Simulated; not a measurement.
# Na: energies, forces and stress near the listed structure

A set of self-consistent runs on Na under further strains and shifts, swapped elements, distortions that keep the symmetry, other functionals, to map its energy surface near the listed cell.

Computed with an electronic-structure code (DFT PBE, scalar-relativistic, plane waves, PAW, unless a step's input says otherwise).

1 further run of the same task is left out (set aside as unsound or not needed).

**1. The structure to begin with**

Symmetry: Im-3m, No. 229, cubic system. Conventional cell: a = 4.235 Å, b = 4.235 Å, c = 4.235 Å, α = 90.00°, β = 90.00°, γ = 90.00°. Na (site symmetry m-3m) is surrounded by 8 Na at 3.67 Å.

As a file:

```xyz
1
Lattice="-2.1175 2.1175 2.1175 2.1175 -2.1175 2.1175 2.1175 2.1175 -2.1175" Properties=species:S:1:pos:R:3 pbc="T T T"
Na    0.0000    0.0000    0.0000
```

The structure comes from the Crystallography Open Database.

**2. A distortion of lower symmetry**

The change: strain xx, yy, zz, yz, xz, xy = -0.4, +1.1, -0.4, +0.0, +0.0, +0.0 %.

Input file input.yaml:

```yaml
crystal:
  lattice:
    - [-2.108670025, 2.140432525, 2.108670025]
    - [2.108670025, -2.140432525, 2.108670025]
    - [2.108670025, 2.140432525, -2.108670025]
  atoms:
    - { symbol: Na, position: [0.0, 0.0, 0.0] }
basis:
  ecutwfc: 420
kpoints:
  mp_grid: { grid: [12, 12, 12] }
hamiltonian:
  xc: pbe
scf:
  occupations: { method: gaussian, width: 0.1 }
output:
  forces: true
  stress: true
  eigenvalues: true
```

Started as:

```console
dft run input.yaml --threads 1 --pin off --max-ram 1331MiB --backend cpu --events-out ev --progress --plain --runs-dir out
```

What it wrote (excerpt; [...] marks lines left out):

```text
Warning: RAYON_NUM_THREADS=1 ignored (pool sized by the plan → 1); use --threads N
[...]
Pseudopotentials: kind: paw
Pseudopotential: Na, paw, valence charge 9, recommended cutoff 420 eV (normal), Na.paw
Functional definition: PBE
[...]
Crystal: 1 atoms, lattice volume = 38.070 Å³
Basis set: ecut = 420 eV, 731 PW (Γ), exchange–correlation on 50×50×50 points (8 copies of the dense FFT grid, shifted against one another)
Bands: 9, of which v1, the nominal top of the filled ones, is band 5 counted from 1 (4 counted from 0)
Symmetry: 16 space group operations
Space group: I4/mmm (ITA 139), of the structure as read, at distance tolerance 3.4e-5 Å
k-points: 163 of 1728
[...]
SCF iter   1: F=—  HF=-1486.414690 eV  |F-HF|=—  |Δ(HF+E_count)|=         —  Δρ=4.75e-4  dr2=4.23e-5  ethr=1.77e-3  ⟨swp⟩=4.9  Hψ=9372  notcnv=0
[...]
SCF iter   6: F=-1486.414586 eV  HF=-1486.414586 eV  |F-HF|=6.18e-10  |Δ(HF+E_count)|=   6.21e-9  Δρ=2.10e-6  dr2=9.51e-10  ethr=2.06e-10  ⟨swp⟩=3.1  Hψ=5338  notcnv=0
[...]
SCF converged after 6 iterations
Free energy (F): -1486.414586 eV
[...]
E sigma→0 (E₀):  -1486.412764 eV
Entropy (-TS):   -0.003646 eV (-3.646 meV/atom)
Fermi energy:    1.592584 eV
[...]
--- Forces (eV/Å), atoms counted from 1 ---
  atom   1  Na     0.00000000    -0.00000000     0.00000000
[...]
--- Stress (GPa, compression-positive) ---
       -0.229286      -0.000000      -0.000000
       -0.000000      -0.176537       0.000000
       -0.000000       0.000000      -0.229286
  P = ⅓ Tr σ = -0.2117 GPa (-2.117 kbar)
--- Band table (eV; the first three rows and the last of 163) ---
  k-point 0: bands = ["-51.3893", "-23.2945", "-23.2945", "-23.2943", "-1.5917", "13.1149", "13.1149", "13.3362", "14.0651"]
[...]
```

It took 7.4 s on 1 thread of an x86-64 CPU, shared host; peak memory 0.33 GiB.

**3. A further run, with the input changed**

Changes to input.yaml since step 2:

```diff
@@ -10,3 +10,3 @@
 kpoints:
-  mp_grid: { grid: [12, 12, 12] }
+  mp_grid: { grid: [12, 11, 13] }
 hamiltonian:
@@ -15,5 +15,6 @@
   occupations: { method: gaussian, width: 0.1 }
+  max_iter: 60
 output:
   forces: true
+  eigenvalues: true
   stress: true
-  eigenvalues: true
```

Started as:

```console
dft run input.yaml --threads 1 --pin off --max-ram 1331MiB --backend cpu --events-out ev --progress --plain --runs-dir out
```

What it wrote (excerpt; [...] marks lines left out):

```text
Warning: crystal.symmetry: narrowed to the stabiliser of the k-point mesh — unitary ops 16 → 2; excluded 14 operations that carry a point of the 12×11×13 mesh (shift [0, 0, 0]) off the mesh (the run samples exactly the mesh kpoints.mp_grid names, as under crystal.symmetry.detect: false, [...]
Warning: RAYON_NUM_THREADS=1 ignored (pool sized by the plan → 1); use --threads N
[...]
[... 3 set-up lines as earlier in the session ...]
[...]
Crystal: 1 atoms, lattice volume = 38.070 Å³
Basis set: ecut = 420 eV, 731 PW (Γ), exchange–correlation on 50×50×50 points (8 copies of the dense FFT grid, shifted against one another)
Bands: 9, of which v1, the nominal top of the filled ones, is band 5 counted from 1 (4 counted from 0)
Symmetry: 2 space group operations
k-points: 859 of 1716
[...]
SCF iter   1: F=—  HF=-1486.416692 eV  |F-HF|=—  |Δ(HF+E_count)|=         —  Δρ=4.77e-4  dr2=4.26e-5  ethr=1.77e-3  ⟨swp⟩=4.9  Hψ=49613  notcnv=0
[...]
SCF iter   6: F=-1486.416592 eV  HF=-1486.416592 eV  |F-HF|=7.11e-10  |Δ(HF+E_count)|=   8.69e-9  Δρ=2.23e-6  dr2=1.05e-9  ethr=2.14e-10  ⟨swp⟩=3.1  Hψ=27875  notcnv=0
[...]
SCF converged after 6 iterations
Free energy (F): -1486.416592 eV
[...]
E sigma→0 (E₀):  -1486.415323 eV
Entropy (-TS):   -0.002538 eV (-2.538 meV/atom)
Fermi energy:    1.625756 eV
[...]
--- Forces (eV/Å), atoms counted from 1 ---
  atom   1  Na     0.00000000     0.00000000     0.00000000
[...]
--- Stress (GPa, compression-positive) ---
       -0.151420       0.029122       0.023249
        0.029122      -0.233540       0.115854
        0.023249       0.115854      -0.273988
  P = ⅓ Tr σ = -0.2196 GPa (-2.196 kbar)
--- Band table (eV; the first three rows and the last of 859) ---
  k-point 0: bands = ["-51.3893", "-23.2946", "-23.2944", "-23.2942", "-1.5916", "13.1149", "13.1150", "13.3363", "14.0651"]
[...]
```

Run time: 36 s. Hardware: 1 thread of an x86-64 CPU, shared host; peak memory 0.56 GiB.

**4. Checking the result**

The program finished normally, with warnings (symmetry narrowed by mesh). Its log warns: «crystal.symmetry: narrowed to the stabiliser of the k-point mesh — unitary ops 16 → 2; excluded 14 operations that carry a point of the 12×11×13 mesh (shift [0, 0 ...»

Look at the input: kpoints.mp_grid.grid is [12, 11, 13]. Unequal divisions along equivalent axes break the crystal's symmetry in the sampling.

To undo it: set kpoints.mp_grid.grid to [12, 12, 12].

| run | ending | energy change | pressure (GPa) | gap (eV) | force (eV/Å) | cycles | time |
| --- | --- | --- | --- | --- | --- | --- | --- |
| step 2 | converged | 0 | -0.2 | 0.00 | 0.00 | 6 | 7.4 s |
| altered | converged | -2.0 meV/atom | -0.2 | 0.00 | 0.00 | 6 | 36 s |

Changing the k-point mesh moves the energy by -2.0 meV/atom. Sampling errors of the energy have no fixed sign. Cost: 36 s against 7.4 s.

**5. Functional and cell changed: PBEsol**

The change: strain xx, yy, zz, yz, xz, xy = +0.5, +0.5, +0.5, +0.0, +0.0, +0.0 %.

Input file input.yaml:

```yaml
crystal:
  lattice:
    - [-2.12906155, 2.12906155, 2.12906155]
    - [2.12906155, -2.12906155, 2.12906155]
    - [2.12906155, 2.12906155, -2.12906155]
  atoms:
    - { symbol: Na, position: [0.0, 0.0, 0.0] }
basis:
  ecutwfc: 420
kpoints:
  mp_grid: { grid: [14, 14, 14] }
hamiltonian:
  xc: pbesol
scf:
  occupations: { method: gaussian, width: 0.1 }
output:
  forces: true
  stress: true
  eigenvalues: true
  populations: true
```

Started as:

```console
dft run input.yaml --threads 1 --pin off --max-ram 1331MiB --backend cpu --events-out ev --progress --plain --runs-dir out
```

What it wrote (excerpt; [...] marks lines left out):

```text
Warning: RAYON_NUM_THREADS=1 ignored (pool sized by the plan → 1); use --threads N
[...]
[... 2 set-up lines as earlier in the session ...]
Functional definition: PBEsol
[...]
Crystal: 1 atoms, lattice volume = 38.603 Å³
Basis set: ecut = 420 eV, 767 PW (Γ), exchange–correlation on 50×50×50 points (8 copies of the dense FFT grid, shifted against one another)
Bands: 9, of which v1, the nominal top of the filled ones, is band 5 counted from 1 (4 counted from 0)
Symmetry: 48 space group operations
Space group: Im-3m (ITA 229), of the structure as read, at distance tolerance 3.4e-5 Å
k-points: 104 of 2744
[...]
SCF iter   1: F=—  HF=-1475.867485 eV  |F-HF|=—  |Δ(HF+E_count)|=         —  Δρ=1.57e-3  dr2=4.23e-4  ethr=1.77e-3  ⟨swp⟩=4.9  Hψ=5964  notcnv=0
[...]
SCF iter   6: F=-1475.866990 eV  HF=-1475.866990 eV  |F-HF|=1.21e-8  |Δ(HF+E_count)|=   8.23e-9  Δρ=9.18e-6  dr2=1.55e-8  ethr=8.91e-10  ⟨swp⟩=3.7  Hψ=3292  notcnv=0
[...]
SCF converged after 6 iterations
Free energy (F): -1475.866990 eV
[...]
E sigma→0 (E₀):  -1475.865451 eV
Entropy (-TS):   -0.003077 eV (-3.077 meV/atom)
Fermi energy:    1.523320 eV
[...]
--- Forces (eV/Å), atoms counted from 1 ---
  atom   1  Na    -0.00000000     0.00000000     0.00000000
[...]
--- Stress (GPa, compression-positive) ---
       -0.436133      -0.000000       0.000000
        0.000000      -0.436133       0.000000
        0.000000       0.000000      -0.436133
  P = ⅓ Tr σ = -0.4361 GPa (-4.361 kbar)
--- Band table (eV; the first three rows and the last of 104) ---
  k-point 0: bands = ["-51.2073", "-23.2755", "-23.2755", "-23.2755", "-1.6392", "13.0026", "13.0026", "13.0026", "13.9895"]
[...]
--- Löwdin populations: 1 site ---
  site symbol       q [e]
     0     Na      8.9634
  spilling = 0.004066 (of n_electrons = 9.000000)
```

Wall time 6.7 s (1 thread of an x86-64 CPU, shared host); peak memory 0.32 GiB.

Site by site:

| atom | Löwdin electrons |
| --- | --- |
| Na1 | 8.96 |

**6. The same system, input altered**

Changes to input.yaml since step 5:

```diff
@@ -14,7 +14,7 @@
 scf:
-  occupations: { method: gaussian, width: 0.1 }
+  occupations: { method: fermi_dirac, width: 1.0 }
+  max_iter: 50
 output:
   forces: true
+  eigenvalues: true
   stress: true
-  eigenvalues: true
-  populations: true
```

Started as:

```console
dft run input.yaml --threads 1 --pin off --max-ram 1331MiB --backend cpu --events-out ev --progress --plain --runs-dir out
```

What it wrote (excerpt; [...] marks lines left out):

```text
Warning: RAYON_NUM_THREADS=1 ignored (pool sized by the plan → 1); use --threads N
band count auto-derived: 14 (N_el = 9.0; filled up to band 5; 9 by the electrons, moments and atoms)
[...]
[... 3 set-up lines as earlier in the session ...]
[...]
Crystal: 1 atoms, lattice volume = 38.603 Å³
Basis set: ecut = 420 eV, 767 PW (Γ), exchange–correlation on 50×50×50 points (8 copies of the dense FFT grid, shifted against one another)
Bands: 14, of which v1, the nominal top of the filled ones, is band 5 counted from 1 (4 counted from 0)
[... 2 set-up lines as earlier in the session ...]
k-points: 104 of 2744
[...]
SCF iter   1: F=—  HF=-1476.613596 eV  |F-HF|=—  |Δ(HF+E_count)|=         —  Δρ=1.59e-3  dr2=4.99e-4  ethr=1.77e-3  ⟨swp⟩=5.0  Hψ=7109  notcnv=0
[...]
SCF iter   6: F=-1476.613269 eV  HF=-1476.613269 eV  |F-HF|=5.13e-9  |Δ(HF+E_count)|=   1.12e-7  Δρ=5.99e-6  dr2=5.16e-9  ethr=1.11e-9  ⟨swp⟩=4.3  Hψ=5256  notcnv=0
[...]
SCF converged after 6 iterations
Free energy (F): -1476.613269 eV
[...]
E sigma→0 (E₀):  -1475.914139 eV
Entropy (-TS):   -1.398259 eV (-1398.259 meV/atom)
Fermi energy:    1.231126 eV
[...]
--- Forces (eV/Å), atoms counted from 1 ---
  atom   1  Na     0.00000000    -0.00000000     0.00000000
[...]
--- Stress (GPa, compression-positive) ---
        1.179972       0.000000      -0.000000
       -0.000000       1.179972      -0.000000
        0.000000      -0.000000       1.179972
  P = ⅓ Tr σ = 1.1800 GPa (11.800 kbar)
--- Band table (eV; the first three rows and the last of 104) ---
  k-point 0: bands = ["-51.2119", "-23.2794", "-23.2794", "-23.2794", "-1.6401", "13.0021", "13.0021", "13.0021", "13.9884", "13.9884", "14.5211", "14.5211", "14.5211", "14.8351"]
[...]
```

Wall time 5.4 s (1 thread of an x86-64 CPU, shared host); peak memory 0.31 GiB.

**7. Checking the result**

This run ends as converged. Convergence says nothing about whether the input makes sense.

Look at the input: scf.occupations.method is fermi_dirac; scf.occupations.width is 1.0. A smearing of this width stands for electrons at many thousands of kelvin; it empties bonding states and fills antibonding ones. A Fermi-Dirac width of 1 eV is an electron temperature of 11600 K.

The way back: set scf.occupations.method to gaussian and scf.occupations.width to 0.1.

| run | ending | energy change | pressure (GPa) | gap (eV) | force (eV/Å) | cycles | time |
| --- | --- | --- | --- | --- | --- | --- | --- |
| step 5 | converged | 0 | -0.4 | 0.00 | 0.00 | 6 | 6.7 s |
| altered | converged | -48.7 meV/atom (σ→0) | 1.2 | 0.00 | 0.00 | 6 | 5.4 s |

Changing the smearing moves the energy by -48.7 meV/atom (σ→0 values), and the pressure goes from -0.4 to 1.2 GPa.

**8. One element swapped: Na → Rb, first probe**

What differs from the listed cell: Rb takes all sites of Na, and lengths are scaled by 1.195 as a first guess of the size; strain xx, yy, zz, yz, xz, xy = +0.0, +0.0, +0.0, +0.0, +0.0, +0.0 %.

Input file input.yaml:

```yaml
crystal:
  lattice:
    - [-2.5301877899, 2.5301877899, 2.5301877899]
    - [2.5301877899, -2.5301877899, 2.5301877899]
    - [2.5301877899, 2.5301877899, -2.5301877899]
  atoms:
    - { symbol: Rb, position: [0.0, 0.0, 0.0] }
basis:
  ecutwfc: 420
kpoints:
  mp_grid: { grid: [6, 6, 6] }
hamiltonian:
  xc: pbe
scf:
  occupations: { method: gaussian, width: 0.1 }
output:
  forces: true
  stress: true
  eigenvalues: true
```

Started as:

```console
dft run input.yaml --threads 1 --pin off --max-ram 1331MiB --backend cpu --events-out ev --progress --plain --runs-dir out
```

What it wrote (excerpt; [...] marks lines left out):

```text
[...]
SCF converged after 6 iterations
Free energy (F): -3267.221396 eV
[...]
E sigma→0 (E₀):  -3267.214731 eV
Entropy (-TS):   -0.013330 eV (-13.330 meV/atom)
Fermi energy:    3.677340 eV
[...]
--- Forces (eV/Å), atoms counted from 1 ---
  atom   1  Rb     0.00000000    -0.00000000     0.00000000
[...]
--- Stress (GPa, compression-positive) ---
        1.817573      -0.000000       0.000000
       -0.000000       1.817573      -0.000000
        0.000000       0.000000       1.817573
  P = ⅓ Tr σ = 1.8176 GPa (18.176 kbar)
--- Band table (eV; the first three rows and the last of 16) ---
  k-point 0: bands = ["-25.1558", "-9.1310", "-9.1310", "-9.1310", "1.1979", "7.6012", "7.6012", "7.6012", "8.8093"]
[...]
```

Wall time 2.3 s (1 thread of an x86-64 CPU, shared host); peak memory 0.29 GiB.

[end of part 1 of 2]
